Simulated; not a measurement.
# TiNi: a closer look at a trial structure, part 2 of 3

Aim: for this structure of TiNi, see whether it has a gap, which orbitals make up the states near it and how charge is shared, tighten the relaxation, test it by its phonons and repeat the electronic structure at other levels of theory.

DFT PBE, scalar-relativistic, plane waves, PAW. Earlier steps stand in the parts before.

## Step 7: Phonons at the zone centre

The input, input.yaml:

```yaml
crystal:
  lattice:
    - [3.0143564874, 0.0, 0.0]
    - [0.0, 3.0143564874, 0.0]
    - [0.0, 0.0, 3.0143564874]
  atoms:
    - { symbol: Ti, position: [0.5, 0.5, 0.5] }
    - { symbol: Ni, position: [0.0, 0.0, 0.0] }
basis:
  ecutwfc: 420
kpoints:
  mp_grid: { grid: [18, 18, 18] }
hamiltonian:
  xc: pbe
scf:
  occupations: { method: fermi_dirac, width: 0.15 }
output:
  eigenvalues: true
phonons:
  method: dfpt
  eigenvectors: true
```

The run is started by

```bash
> dft run input.yaml --threads 1 --pin off --max-ram 2560MiB --backend cpu --events-out ev --progress --plain --runs-dir out
```

The program printed:

```text
Warning: RAYON_NUM_THREADS=1 ignored (pool sized by the plan → 1); use --threads N
band count auto-derived: 20 (N_el = 30.0; filled up to band 15; 19 by the electrons, moments and atoms)
Engine: dft, aarch64-unknown-linux-gnu
Pseudopotentials: kind: paw
Pseudopotential: Ti, paw, valence charge 12, recommended cutoff 420 eV (normal), Ti.paw
Pseudopotential: Ni, paw, valence charge 18, recommended cutoff 420 eV (normal), Ni.paw
Functional definition: PBE
  parameter kappa = 0.804
  parameter beta = 0.06672455060314922
  exchange = pbe_x(kappa = kappa, mu = beta*pi^2/3)
  correlation = pbe_c(beta = beta)
Crystal: 2 atoms, lattice volume = 27.389 Å³
Basis set: ecut = 420 eV, 515 PW (Γ), exchange–correlation on 48×48×48 points (8 copies of the dense FFT grid, shifted against one another)
Bands: 20, of which v1, the nominal top of the filled ones, is band 15 counted from 1 (14 counted from 0)
Symmetry: 48 space group operations
k-points: 550 of 5832 (irreducible under 8 space group operations, time reversal used)
Non-local potential: Ti, projectors of the file, l = 0: 3, l = 1: 2, l = 2: 3, l = 3: 1
Non-local potential: Ni, projectors of the file, l = 0: 3, l = 1: 2, l = 2: 3, l = 3: 1
PAW form: soft (Blöchl's): semilocal exchange-correlation on the pseudo side does not see the compensation charge
PAW one-centre angular grid: Ti, 590 points (default); XC on 64 Gauss nodes
PAW one-centre angular grid: Ni, 590 points (default); XC on 64 Gauss nodes
Initial density: superposition of atomic densities (neutral atoms: chi_scale 0, normalization atom), corrected by the library's trained network
Initial wavefunctions: pseudopotential atomic-orbital guess
Functional: x = pbe(κ = 0.804, μ = 0.2195149727645171), c = pbe(β = 0.06672455060314922)
SCF iter   1: F=—  HF=-8340.213412 eV  |F-HF|=—  |Δ(HF+E_count)|=         —  Δρ=9.20e-3  dr2=2.14e-2  ethr=1.77e-3  ⟨swp⟩=4.1  Hψ=40241  notcnv=0
preconditioner: auto → none  [metal: Δε(μ)=0.005 eV  Ē_g=4.605 eV  σ=0.150 eV  W_gap=0.01  n_scr=6 (ndim 8)  ℏωp=26.5 eV  f_vac=0.000  D(μ)=2.83/eV (n_scr^D=32)  sad-step TF]
SCF iter   2: F=—  HF=-8340.212982 eV  |F-HF|=—  |Δ(HF+E_count)|=   4.30e-4  Δρ=6.41e-3  dr2=1.12e-2  ethr=7.12e-5  ⟨swp⟩=1.0  Hψ=15400  notcnv=0
SCF iter   3: F=—  HF=-8340.212320 eV  |F-HF|=—  |Δ(HF+E_count)|=   6.62e-4  Δρ=1.17e-3  dr2=2.83e-4  ethr=3.73e-5  ⟨swp⟩=1.0  Hψ=11000  notcnv=0
SCF iter   4: F=—  HF=-8340.212306 eV  |F-HF|=—  |Δ(HF+E_count)|=   1.48e-5  Δρ=2.81e-4  dr2=9.12e-6  ethr=9.45e-7  ⟨swp⟩=2.3  Hψ=15449  notcnv=0
SCF iter   5: F=—  HF=-8340.212305 eV  |F-HF|=—  |Δ(HF+E_count)|=   6.01e-7  Δρ=1.55e-5  dr2=2.79e-8  ethr=3.04e-8  ⟨swp⟩=2.0  Hψ=16009  notcnv=0
SCF iter   6: F=—  HF=-8340.212304 eV  |F-HF|=—  |Δ(HF+E_count)|=   1.46e-6  Δρ=1.88e-6  dr2=4.37e-10  ethr=9.31e-11  ⟨swp⟩=2.4  Hψ=18936  notcnv=0
SCF iter   7: F=—  HF=-8340.212304 eV  |F-HF|=—  |Δ(HF+E_count)|=  2.29e-10  Δρ=4.62e-7  dr2=3.48e-11  ethr=1.46e-12  ⟨swp⟩=2.1  Hψ=17956  notcnv=0
SCF iter   8: F=-8340.212304 eV  HF=-8340.212304 eV  |F-HF|=1.82e-12  |Δ(HF+E_count)|=  5.46e-12  Δρ=4.04e-8  dr2=4.24e-13  ethr=1.00e-12  ⟨swp⟩=5.1  Hψ=47896  notcnv=0
SCF 1 converged in 8 iterations: F = -8340.212304 eV  dr2 = 4.24e-13
DFPT response loops at Γ: preconditioner auto → Kerker (q_TF=auto, 2.770 Å⁻¹) (partly filled bands, converged f_vac=0.000); β = 1.00, the filter's whole step (`scf.mixing.beta` (0.50) is not read by the response loops under this deck's `scf.mixing.preconditioner`; to damp them name `kerker` or `kerker_dos`, under which they read `scf.mixing.beta`, and type it under 1.00, their step now; both keys bind the ground state too); Broyden in place of MSR1
SCF converged after 8 iterations
Free energy (F): -8340.212304 eV
Harris-Foulkes:  -8340.212304 eV  (|F-HF|=1.82e-12)
Internal energy: -8340.007005 eV  (E = F + TS)
E sigma→0 (E₀):  -8340.109654 eV
Entropy (-TS):   -0.205299 eV (-102.649 meV/atom)
Fermi energy:    15.966636 eV
--- Per-component energies (eV) ---
  E_band       = -460.021246
  E_kinetic    = 555.408611
  E_local      = -4626.797396  (includes V_loc(G=0)·N_el)
  E_nonlocal   = 641.182610
  E_hartree    = 1948.393801
  E_xc         = -182.940650
  E_vxc        = -232.176207  (∫ρ·V_xc dr)
  E_paw        = -2676.191283  (= ΣΔE_a)
  E_vpaw       = -694.427081  (= ΣTr[D̂ρ^β])
  E_aug_tail   = 0.000616  (compensation charges beyond the density's cutoff)
  E_ewald      = -3999.063313
  E_smearing   = -0.205299  (= −TS)
  E_closure    = 0.000000  (closes the sum)
  Σ components = -8340.212304   (vs F -8340.212304, Δ=0.00e0)
--- Band table (eV; the first three rows and the last of 550) ---
  k-point 0: bands = ["-87.5126", "-47.8980", "-47.8980", "-47.8980", "-41.1623", "-17.2807", "-17.2807", "-17.2807", "8.2399", "12.2110", "12.2110", "14.0499", "14.0499", "14.0499", "16.4388", "16.4388", "18.5223", "18.5223", "18.5223", "24.4703"]
  k-point 1: bands = ["-87.5125", "-47.8984", "-47.8980", "-47.8980", "-41.1614", "-17.2891", "-17.2801", "-17.2801", "8.2993", "12.2348", "12.2349", "14.0456", "14.0456", "14.0581", "16.4143", "16.4486", "18.4419", "18.4419", "18.5126", "24.1561"]
  k-point 2: bands = ["-87.5125", "-47.8996", "-47.8979", "-47.8979", "-41.1589", "-17.3131", "-17.2783", "-17.2783", "8.4757", "12.3027", "12.3053", "14.0336", "14.0336", "14.0820", "16.3420", "16.4727", "18.2248", "18.2248", "18.4843", "23.3807"]
  k-point 549: bands = ["-87.5105", "-47.9082", "-47.9082", "-47.9082", "-41.0821", "-17.4844", "-17.4844", "-17.4844", "13.2249", "13.2249", "13.2249", "13.9019", "13.9019", "13.9019", "14.7559", "14.7559", "19.0474", "19.0474", "21.9518", "23.7839"]
--- Phonons (Γ-DFPT): 2 representative perturbations + reference, on 550 of 5832 k-points (Σ response iterations 6) ---
  k mesh reduced under 8 symmetry operations, with k and −k counted as one. Each operation leaves every solved perturbation unchanged. A smaller set is not used because it would not reduce the number of displacements times k-points to solve
  ASR residual: 2.259e-3 → 0.000e0 eV/Å²; symmetrization residual: 3.383e-6 eV/Å²
  ASR residual per site (eV/Å²): 2.26e-3 7.28e-4
  Γ frequencies (cm⁻¹): 0.00 0.00 0.00 195.34 195.34 195.34
  non-analytic LO–TO correction: not included (Born effective charges unavailable; polar crystals: no LO–TO splitting at Γ)
```

Run time: 69 s. Hardware: 1 thread of Arm Neoverse V2, shared host; peak memory 1.2 GiB.

Optical levels at the zone centre, without the three acoustic modes (i: imaginary):

| cm⁻¹ | THz | modes |
| --- | --- | --- |
| 195 | 5.86 | 3 |

Displacements in the lowest optical mode (195 cm⁻¹), eigenvector over the root of the mass, scaled so that the longest move is 1. It is one member of a degenerate level, so its direction within the level is arbitrary.

| atom | x | y | z |
| --- | --- | --- | --- |
| Ti1 | 0.00 | 0.00 | -1.00 |
| Ni2 | 0.00 | 0.00 | 0.82 |

(Continued in part 3 of 3.)
